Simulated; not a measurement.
# C₂H₃BClF: Born-Oppenheimer dynamics

Aim: follow C₂H₃BClF for 20 steps with a Nosé-Hoover thermostat (700 K) and see how far bonds stretch and how energy moves between motion and potential.

Method: revPBE/def2-SVP; program: unnamed code, Gaussian basis.

### Step 1. The geometry

The geometry comes from an earlier relaxation with PBE0-D4/def2-TZVP; it is a stationary point, not always the lowest conformer.

SMILES `C=C(F)BCl`, 8 atoms, charge 0, spin multiplicity 1.

Atoms are counted from 1 here; the program's logs count them from 0.

Bond lengths: C1–C2 1.332 Å, C1–H6 1.084 Å, C1–H7 1.081 Å, C2–F3 1.344 Å, C2–B4 1.540 Å, B4–Cl5 1.735 Å, B4–H8 1.190 Å. Angles: C2–C1–H6 122.1°, C2–C1–H7 119.0°, H6–C1–H7 118.9°, C1–C2–F3 118.9°, C1–C2–B4 122.4°, F3–C2–B4 118.7°, C2–B4–Cl5 121.0°, C2–B4–H8 119.9°, Cl5–B4–H8 119.1°.

### Step 2. The run

in.yaml

```yaml
crystal:
  periodic: [false, false, false]
  atoms:
    - {symbol: C, position_ang: [0.880675, 0.751894, 0.634346]}
    - {symbol: C, position_ang: [0.018208, -0.239264, 0.414108]}
    - {symbol: F, position_ang: [-0.225646, -1.119556, 1.400260]}
    - {symbol: B, position_ang: [-0.711457, -0.414961, -0.930847]}
    - {symbol: Cl, position_ang: [-1.827751, -1.719527, -1.179442]}
    - {symbol: H, position_ang: [1.391928, 0.871281, 1.582868]}
    - {symbol: H, position_ang: [1.077953, 1.460848, -0.158068]}
    - {symbol: H, position_ang: [-0.511711, 0.352186, -1.818824]}
basis:
  gaussian: {orbitals: def2-SVP}
hamiltonian: {xc: {name: revPBE}}
md: {timestep: 0.5 fs, n_steps: 20, ensemble: nvt_nose_hoover, temperature: 700, initial_velocities: maxwell_boltzmann, seed: 386}
```

Started as:

```bash
dft run in.yaml --threads 2 --pin off --events-out ev --progress --plain --max-ram 4352MiB
```

Log:

```text
Functional definition: revPBE
  name "revPBE"
  cite "Zhang & Yang, Phys. Rev. Lett. 80, 890 (1998) doi:10.1103/PhysRevLett.80.890"
  cite "Perdew, Burke & Ernzerhof, Phys. Rev. Lett. 77, 3865 (1996) doi:10.1103/PhysRevLett.77.3865"
  parameter kappa = 1.245
  parameter beta = 0.06672455060314922
  exchange = pbe_x(kappa = kappa, mu = beta*pi^2/3)
  correlation = pbe_c(beta = beta)
987 factors; their error is unknown
mean field evaluation 1: about -18020.3455 eV, gradient 4.8e1 eV
mean field evaluation 2: about -18007.6524 eV, gradient 7.6e1 eV
mean field evaluation 4: about -18026.5349 eV, gradient 1.1e1 eV
mean field evaluation 8: about -18026.8561 eV, gradient 8.1e-2 eV
mean field evaluation 16: about -18026.7976 eV, gradient 3.0e-5 eV
mean field -18026.79755923 eV, -662.4725912993 hartree, gradient 3.0e-5 eV, S^2 0.000000; 0 other end points of the search recorded, 0 dependent functions left out
the calculation of the forces begins
reference -18026.79759496 eV, -662.4725926125 hartree; 23, 23 occupied and 66, 66 virtual orbitals, 987 factors
md step     0: t =     0.00 fs  T =   700.0 K  F+E_penalty+E_count = -18026.79755923 eV  E_kin = 0.542892 eV  conserved = -18026.25466723 eV  (28 SCF iters)
these checks for a lower state are left out or cut short: starts, cluster_reference, orbital_swaps, neighbouring_geometries, increment
987 factors; their error is unknown
mean field -18026.79391190 eV, -662.4724572626 hartree, gradient 2.1e-5 eV, S^2 0.000000; 0 other end points of the search recorded, 0 dependent functions left out
the calculation of the forces begins
reference -18026.79394759 eV, -662.4724585741 hartree; 23, 23 occupied and 66, 66 virtual orbitals, 987 factors
md step     1: t =     0.50 fs  T =   695.5 K  F+E_penalty+E_count = -18026.79391190 eV  E_kin = 0.539422 eV  conserved = -18026.25448969 eV  (32 SCF iters)
these checks for a lower state are left out or cut short: starts, cluster_reference, orbital_swaps, neighbouring_geometries, increment
987 factors; their error is unknown
mean field -18026.78115504 eV, -662.4719884567 hartree, gradient 2.2e-5 eV, S^2 0.000000; 0 other end points of the search recorded, 0 dependent functions left out
the calculation of the forces begins
reference -18026.78119070 eV, -662.4719897669 hartree; 23, 23 occupied and 66, 66 virtual orbitals, 987 factors
md step     2: t =     1.00 fs  T =   679.3 K  F+E_penalty+E_count = -18026.78115504 eV  E_kin = 0.526869 eV  conserved = -18026.25428668 eV  (32 SCF iters)
these checks for a lower state are left out or cut short: starts, cluster_reference, orbital_swaps, neighbouring_geometries, increment
987 factors; their error is unknown
mean field evaluation 32: about -18026.8145 eV, gradient 1.2e0 eV
mean field -18026.76228401 eV, -662.4712949591 hartree, gradient 2.3e-5 eV, S^2 0.000000; 0 other end points of the search recorded, 0 dependent functions left out
the calculation of the forces begins
reference -18026.76231964 eV, -662.4712962685 hartree; 23, 23 occupied and 66, 66 virtual orbitals, 987 factors
md step     3: t =     1.50 fs  T =   655.2 K  F+E_penalty+E_count = -18026.76228401 eV  E_kin = 0.508145 eV  conserved = -18026.25414069 eV  (32 SCF iters)
these checks for a lower state are left out or cut short: starts, cluster_reference, orbital_swaps, neighbouring_geometries, increment
987 factors; their error is unknown
mean field -18026.73948339 eV, -662.4704570519 hartree, gradient 2.3e-5 eV, S^2 0.000000; 0 other end points of the search recorded, 0 dependent functions left out
the calculation of the forces begins
reference -18026.73951902 eV, -662.4704583612 hartree; 23, 23 occupied and 66, 66 virtual orbitals, 987 factors
md step     4: t =     2.00 fs  T =   625.9 K  F+E_penalty+E_count = -18026.73948339 eV  E_kin = 0.485389 eV  conserved = -18026.25409843 eV  (32 SCF iters)
these checks for a lower state are left out or cut short: starts, cluster_reference, orbital_swaps, neighbouring_geometries, increment
987 factors; their error is unknown
mean field -18026.71342251 eV, -662.4694993321 hartree, gradient 2.4e-5 eV, S^2 0.000000; 0 other end points of the search recorded, 0 dependent functions left out
the calculation of the forces begins
reference -18026.71345816 eV, -662.4695006420 hartree; 23, 23 occupied and 66, 66 virtual orbitals, 987 factors
md step     5: t =     2.50 fs  T =   592.2 K  F+E_penalty+E_count = -18026.71342251 eV  E_kin = 0.459288 eV  conserved = -18026.25414364 eV  (32 SCF iters)
these checks for a lower state are left out or cut short: starts, cluster_reference, orbital_swaps, neighbouring_geometries, increment
987 factors; their error is unknown
mean field -18026.68348460 eV, -662.4683991342 hartree, gradient 2.5e-5 eV, S^2 0.000000; 0 other end points of the search recorded, 0 dependent functions left out
the calculation of the forces begins
reference -18026.68352028 eV, -662.4684004454 hartree; 23, 23 occupied and 66, 66 virtual orbitals, 987 factors
md step     6: t =     3.00 fs  T =   553.5 K  F+E_penalty+E_count = -18026.68348460 eV  E_kin = 0.429293 eV  conserved = -18026.25420872 eV  (32 SCF iters)
these checks for a lower state are left out or cut short: starts, cluster_reference, orbital_swaps, neighbouring_geometries, increment
987 factors; their error is unknown
mean field evaluation 64: about -18026.6488 eV, gradient 1.0e-3 eV
mean field -18026.64875792 eV, -662.4671229522 hartree, gradient 2.6e-5 eV, S^2 0.000000; 0 other end points of the search recorded, 0 dependent functions left out
the calculation of the forces begins
reference -18026.64879365 eV, -662.4671242651 hartree; 23, 23 occupied and 66, 66 virtual orbitals, 987 factors
md step     7: t =     3.50 fs  T =   508.8 K  F+E_penalty+E_count = -18026.64875792 eV  E_kin = 0.394570 eV  conserved = -18026.25421681 eV  (32 SCF iters)
these checks for a lower state are left out or cut short: starts, cluster_reference, orbital_swaps, neighbouring_geometries, increment
987 factors; their error is unknown
mean field -18026.60917529 eV, -662.4656683172 hartree, gradient 2.7e-5 eV, S^2 0.000000; 0 other end points of the search recorded, 0 dependent functions left out
the calculation of the forces begins
reference -18026.60921107 eV, -662.4656696321 hartree; 23, 23 occupied and 66, 66 virtual orbitals, 987 factors
md step     8: t =     4.00 fs  T =   457.9 K  F+E_penalty+E_count = -18026.60917529 eV  E_kin = 0.355094 eV  conserved = -18026.25412600 eV  (32 SCF iters)
these checks for a lower state are left out or cut short: starts, cluster_reference, orbital_swaps, neighbouring_geometries, increment
987 factors; their error is unknown
mean field -18026.56618072 eV, -662.4640882959 hartree, gradient 6.3e-6 eV, S^2 0.000000; 0 other end points of the search recorded, 0 dependent functions left out
the calculation of the forces begins
reference -18026.56621655 eV, -662.4640896129 hartree; 23, 23 occupied and 66, 66 virtual orbitals, 987 factors
md step     9: t =     4.50 fs  T =   402.7 K  F+E_penalty+E_count = -18026.56618072 eV  E_kin = 0.312306 eV  conserved = -18026.25393925 eV  (33 SCF iters)
these checks for a lower state are left out or cut short: starts, cluster_reference, orbital_swaps, neighbouring_geometries, increment
987 factors; their error is unknown
mean field -18026.52269905 eV, -662.4624903743 hartree, gradient 6.4e-6 eV, S^2 0.000000; 0 other end points of the search recorded, 0 dependent functions left out
the calculation of the forces begins
reference -18026.52273494 eV, -662.4624916931 hartree; 23, 23 occupied and 66, 66 virtual orbitals, 987 factors
md step    10: t =     5.00 fs  T =   347.0 K  F+E_penalty+E_count = -18026.52269905 eV  E_kin = 0.269091 eV  conserved = -18026.25369622 eV  (33 SCF iters)
these checks for a lower state are left out or cut short: starts, cluster_reference, orbital_swaps, neighbouring_geometries, increment
987 factors; their error is unknown
mean field -18026.48254506 eV, -662.4610147421 hartree, gradient 6.5e-6 eV, S^2 0.000000; 0 other end points of the search recorded, 0 dependent functions left out
the calculation of the forces begins
reference -18026.48258098 eV, -662.4610160624 hartree; 23, 23 occupied and 66, 66 virtual orbitals, 987 factors
md step    11: t =     5.50 fs  T =   295.5 K  F+E_penalty+E_count = -18026.48254506 eV  E_kin = 0.229209 eV  conserved = -18026.25345013 eV  (33 SCF iters)
these checks for a lower state are left out or cut short: starts, cluster_reference, orbital_swaps, neighbouring_geometries, increment
987 factors; their error is unknown
mean field evaluation 96: about -18026.5028 eV, gradient 1.6e-3 eV
mean field -18026.44960330 eV, -662.4598041547 hartree, gradient 6.6e-6 eV, S^2 0.000000; 0 other end points of the search recorded, 0 dependent functions left out
the calculation of the forces begins
reference -18026.44963925 eV, -662.4598054760 hartree; 23, 23 occupied and 66, 66 virtual orbitals, 987 factors
md step    12: t =     6.00 fs  T =   253.4 K  F+E_penalty+E_count = -18026.44960330 eV  E_kin = 0.196497 eV  conserved = -18026.25324921 eV  (33 SCF iters)
these checks for a lower state are left out or cut short: starts, cluster_reference, orbital_swaps, neighbouring_geometries, increment
987 factors; their error is unknown
mean field -18026.42706770 eV, -662.4589759869 hartree, gradient 6.7e-6 eV, S^2 0.000000; 0 other end points of the search recorded, 0 dependent functions left out
the calculation of the forces begins
reference -18026.42710367 eV, -662.4589773086 hartree; 23, 23 occupied and 66, 66 virtual orbitals, 987 factors
md step    13: t =     6.50 fs  T =   224.5 K  F+E_penalty+E_count = -18026.42706770 eV  E_kin = 0.174115 eV  conserved = -18026.25312654 eV  (33 SCF iters)
these checks for a lower state are left out or cut short: starts, cluster_reference, orbital_swaps, neighbouring_geometries, increment
987 factors; their error is unknown
mean field -18026.41690296 eV, -662.4586024394 hartree, gradient 6.7e-6 eV, S^2 0.000000; 0 other end points of the search recorded, 0 dependent functions left out
the calculation of the forces begins
reference -18026.41693891 eV, -662.4586037608 hartree; 23, 23 occupied and 66, 66 virtual orbitals, 987 factors
md step    14: t =     7.00 fs  T =   211.5 K  F+E_penalty+E_count = -18026.41690296 eV  E_kin = 0.164013 eV  conserved = -18026.25309833 eV  (33 SCF iters)
these checks for a lower state are left out or cut short: starts, cluster_reference, orbital_swaps, neighbouring_geometries, increment
987 factors; their error is unknown
mean field -18026.41956823 eV, -662.4587003864 hartree, gradient 6.8e-6 eV, S^2 0.000000; 0 other end points of the search recorded, 0 dependent functions left out
the calculation of the forces begins
reference -18026.41960416 eV, -662.4587017067 hartree; 23, 23 occupied and 66, 66 virtual orbitals, 987 factors
md step    15: t =     7.50 fs  T =   214.9 K  F+E_penalty+E_count = -18026.41956823 eV  E_kin = 0.166648 eV  conserved = -18026.25316698 eV  (33 SCF iters)
these checks for a lower state are left out or cut short: starts, cluster_reference, orbital_swaps, neighbouring_geometries, increment
987 factors; their error is unknown
mean field evaluation 128: about -18026.4340 eV, gradient 6.8e-6 eV
mean field -18026.43397473 eV, -662.4592298155 hartree, gradient 6.8e-6 eV, S^2 0.000000; 0 other end points of the search recorded, 0 dependent functions left out
the calculation of the forces begins
reference -18026.43401061 eV, -662.4592311342 hartree; 23, 23 occupied and 66, 66 virtual orbitals, 987 factors
md step    16: t =     8.00 fs  T =   233.3 K  F+E_penalty+E_count = -18026.43397473 eV  E_kin = 0.180945 eV  conserved = -18026.25332367 eV  (33 SCF iters)
these checks for a lower state are left out or cut short: starts, cluster_reference, orbital_swaps, neighbouring_geometries, increment
987 factors; their error is unknown
mean field -18026.45763571 eV, -662.4600993406 hartree, gradient 6.8e-6 eV, S^2 0.000000; 0 other end points of the search recorded, 0 dependent functions left out
the calculation of the forces begins
reference -18026.45767153 eV, -662.4601006569 hartree; 23, 23 occupied and 66, 66 virtual orbitals, 987 factors
987 factors; their error is unknown
mean field -18026.45763571 eV, -662.4600993406 hartree, gradient 9.3e-6 eV, S^2 0.000000; 1 other end points of the search recorded, 0 dependent functions left out
the calculation of the forces begins
reference -18026.45767153 eV, -662.4601006569 hartree; 23, 23 occupied and 66, 66 virtual orbitals, 987 factors
md step    17: t =     8.50 fs  T =   263.6 K  F+E_penalty+E_count = -18026.45763571 eV  E_kin = 0.204441 eV  conserved = -18026.25354747 eV  (30 SCF iters)
these checks for a lower state are left out or cut short: starts, cluster_reference, orbital_swaps, neighbouring_geometries, increment
987 factors; their error is unknown
mean field evaluation 160: about -18026.4869 eV, gradient 2.0e-1 eV
mean field -18026.48699795 eV, -662.4611783829 hartree, gradient 6.8e-6 eV, S^2 0.000000; 0 other end points of the search recorded, 0 dependent functions left out
the calculation of the forces begins
reference -18026.48703369 eV, -662.4611796963 hartree; 23, 23 occupied and 66, 66 virtual orbitals, 987 factors
md step    18: t =     9.00 fs  T =   301.2 K  F+E_penalty+E_count = -18026.48699795 eV  E_kin = 0.233615 eV  conserved = -18026.25380854 eV  (33 SCF iters)
these checks for a lower state are left out or cut short: starts, cluster_reference, orbital_swaps, neighbouring_geometries, increment
987 factors; their error is unknown
mean field -18026.51794916 eV, -662.4623158189 hartree, gradient 6.7e-6 eV, S^2 0.000000; 0 other end points of the search recorded, 0 dependent functions left out
the calculation of the forces begins
reference -18026.51798481 eV, -662.4623171290 hartree; 23, 23 occupied and 66, 66 virtual orbitals, 987 factors
md step    19: t =     9.50 fs  T =   340.9 K  F+E_penalty+E_count = -18026.51794916 eV  E_kin = 0.264402 eV  conserved = -18026.25406399 eV  (33 SCF iters)
these checks for a lower state are left out or cut short: starts, cluster_reference, orbital_swaps, neighbouring_geometries, increment
987 factors; their error is unknown
mean field -18026.54651523 eV, -662.4633656027 hartree, gradient 6.7e-6 eV, S^2 0.000000; 0 other end points of the search recorded, 0 dependent functions left out
the calculation of the forces begins
reference -18026.54655078 eV, -662.4633669092 hartree; 23, 23 occupied and 66, 66 virtual orbitals, 987 factors
987 factors; their error is unknown
mean field evaluation 192: about -18026.5465 eV, gradient 4.9e-2 eV
mean field -18026.54651523 eV, -662.4633656027 hartree, gradient 9.2e-6 eV, S^2 0.000000; 1 other end points of the search recorded, 0 dependent functions left out
the calculation of the forces begins
reference -18026.54655078 eV, -662.4633669092 hartree; 23, 23 occupied and 66, 66 virtual orbitals, 987 factors
md step    20: t =    10.00 fs  T =   377.6 K  F+E_penalty+E_count = -18026.54651523 eV  E_kin = 0.292879 eV  conserved = -18026.25426199 eV  (30 SCF iters)
Total energy: -18026.54655078 eV, -662.4633669092 hartree
Atom 0 at     0.893538     0.772559     0.624766 Å, force    -1.242414    -1.307413    -0.444337 eV/Å
Atom 1 at     0.047143    -0.327761     0.398978 Å, force     1.551001     2.520999     0.337998 eV/Å
Atom 2 at    -0.227836    -1.105840     1.450366 Å, force    -0.224199    -0.791308     0.247540 eV/Å
Atom 3 at    -0.732806    -0.420770    -0.959941 Å, force     0.645968     1.182825     1.099949 eV/Å
Atom 4 at    -1.828527    -1.715374    -1.193118 Å, force    -0.719971    -0.764883    -0.537054 eV/Å
Atom 5 at     1.333418     1.106609     1.579579 Å, force    -0.022918    -0.473728     0.115913 eV/Å
Atom 6 at     1.089815     1.421600    -0.225587 Å, force     0.057640     0.282813    -0.375579 eV/Å
Atom 7 at    -0.665612     0.622109    -1.604970 Å, force    -0.045108    -0.649306    -0.444429 eV/Å
Dipole moment:     0.160327     0.219594    -0.042081 e Å
```

It took 11 s on 2 threads of AMD EPYC 9R45, shared host.

### Step 3. Frames and traces

One row in 1; energies are counted from the first frame:

| time (fs) | T (K) | potential (meV) | conserved (meV) | C1–C2 (Å) |
| --- | --- | --- | --- | --- |
| 0.0 | 700 | 0.0 | 0.00 | 1.332 |
| 0.5 | 696 | 3.6 | 0.18 | 1.343 |
| 1.0 | 679 | 16.4 | 0.38 | 1.353 |
| 1.5 | 655 | 35.3 | 0.53 | 1.364 |
| 2.0 | 626 | 58.1 | 0.57 | 1.374 |
| 2.5 | 592 | 84.1 | 0.52 | 1.383 |
| 3.0 | 554 | 114.1 | 0.46 | 1.392 |
| 3.5 | 509 | 148.8 | 0.45 | 1.400 |
| 4.0 | 458 | 188.4 | 0.54 | 1.407 |
| 4.5 | 403 | 231.4 | 0.73 | 1.413 |
| 5.0 | 347 | 274.9 | 0.97 | 1.418 |
| 5.5 | 296 | 315.0 | 1.22 | 1.422 |
| 6.0 | 253 | 348.0 | 1.42 | 1.424 |
| 6.5 | 225 | 370.5 | 1.54 | 1.426 |
| 7.0 | 211 | 380.7 | 1.57 | 1.427 |
| 7.5 | 215 | 378.0 | 1.50 | 1.426 |
| 8.0 | 233 | 363.6 | 1.34 | 1.424 |
| 8.5 | 264 | 339.9 | 1.12 | 1.421 |
| 9.0 | 301 | 310.6 | 0.86 | 1.417 |
| 9.5 | 341 | 279.6 | 0.60 | 1.412 |
| 10.0 | 378 | 251.0 | 0.41 | 1.406 |

Positions (Å) and forces (eV/Å) at 10.0 fs:

```xyz
8

C     0.894    0.773    0.625   -1.242   -1.307   -0.444
C     0.047   -0.328    0.399    1.551    2.521    0.338
F    -0.228   -1.106    1.450   -0.224   -0.791    0.248
B    -0.733   -0.421   -0.960    0.646    1.183    1.100
Cl   -1.829   -1.715   -1.193   -0.720   -0.765   -0.537
H     1.333    1.107    1.580   -0.023   -0.474    0.116
H     1.090    1.422   -0.226    0.058    0.283   -0.376
H    -0.666    0.622   -1.605   -0.045   -0.649   -0.444
```

### Step 4. Summary of results

| quantity | value |
| --- | --- |
| length | 20 steps of 0.5 fs |
| temperature, first and last frame | 700, 378 K |
| temperature, second half | mean 278 K, from 211 to 378 K |
| swing of the potential | 381 meV |
| largest change of the conserved energy | 1.57 meV |
| range of C1–C2 | 1.332 to 1.427 Å |

What this shows: From 700 K at the start the temperature swings between 211 and 700 K: with 8 atoms there is no steady value. The conserved energy moves by 1.57 meV, 0.4 % of the potential's swing, so the step is short enough for this stretch. C1–C2 swings most, by 0.09 Å; no bond breaks. A run of 10 fs gives no averages.
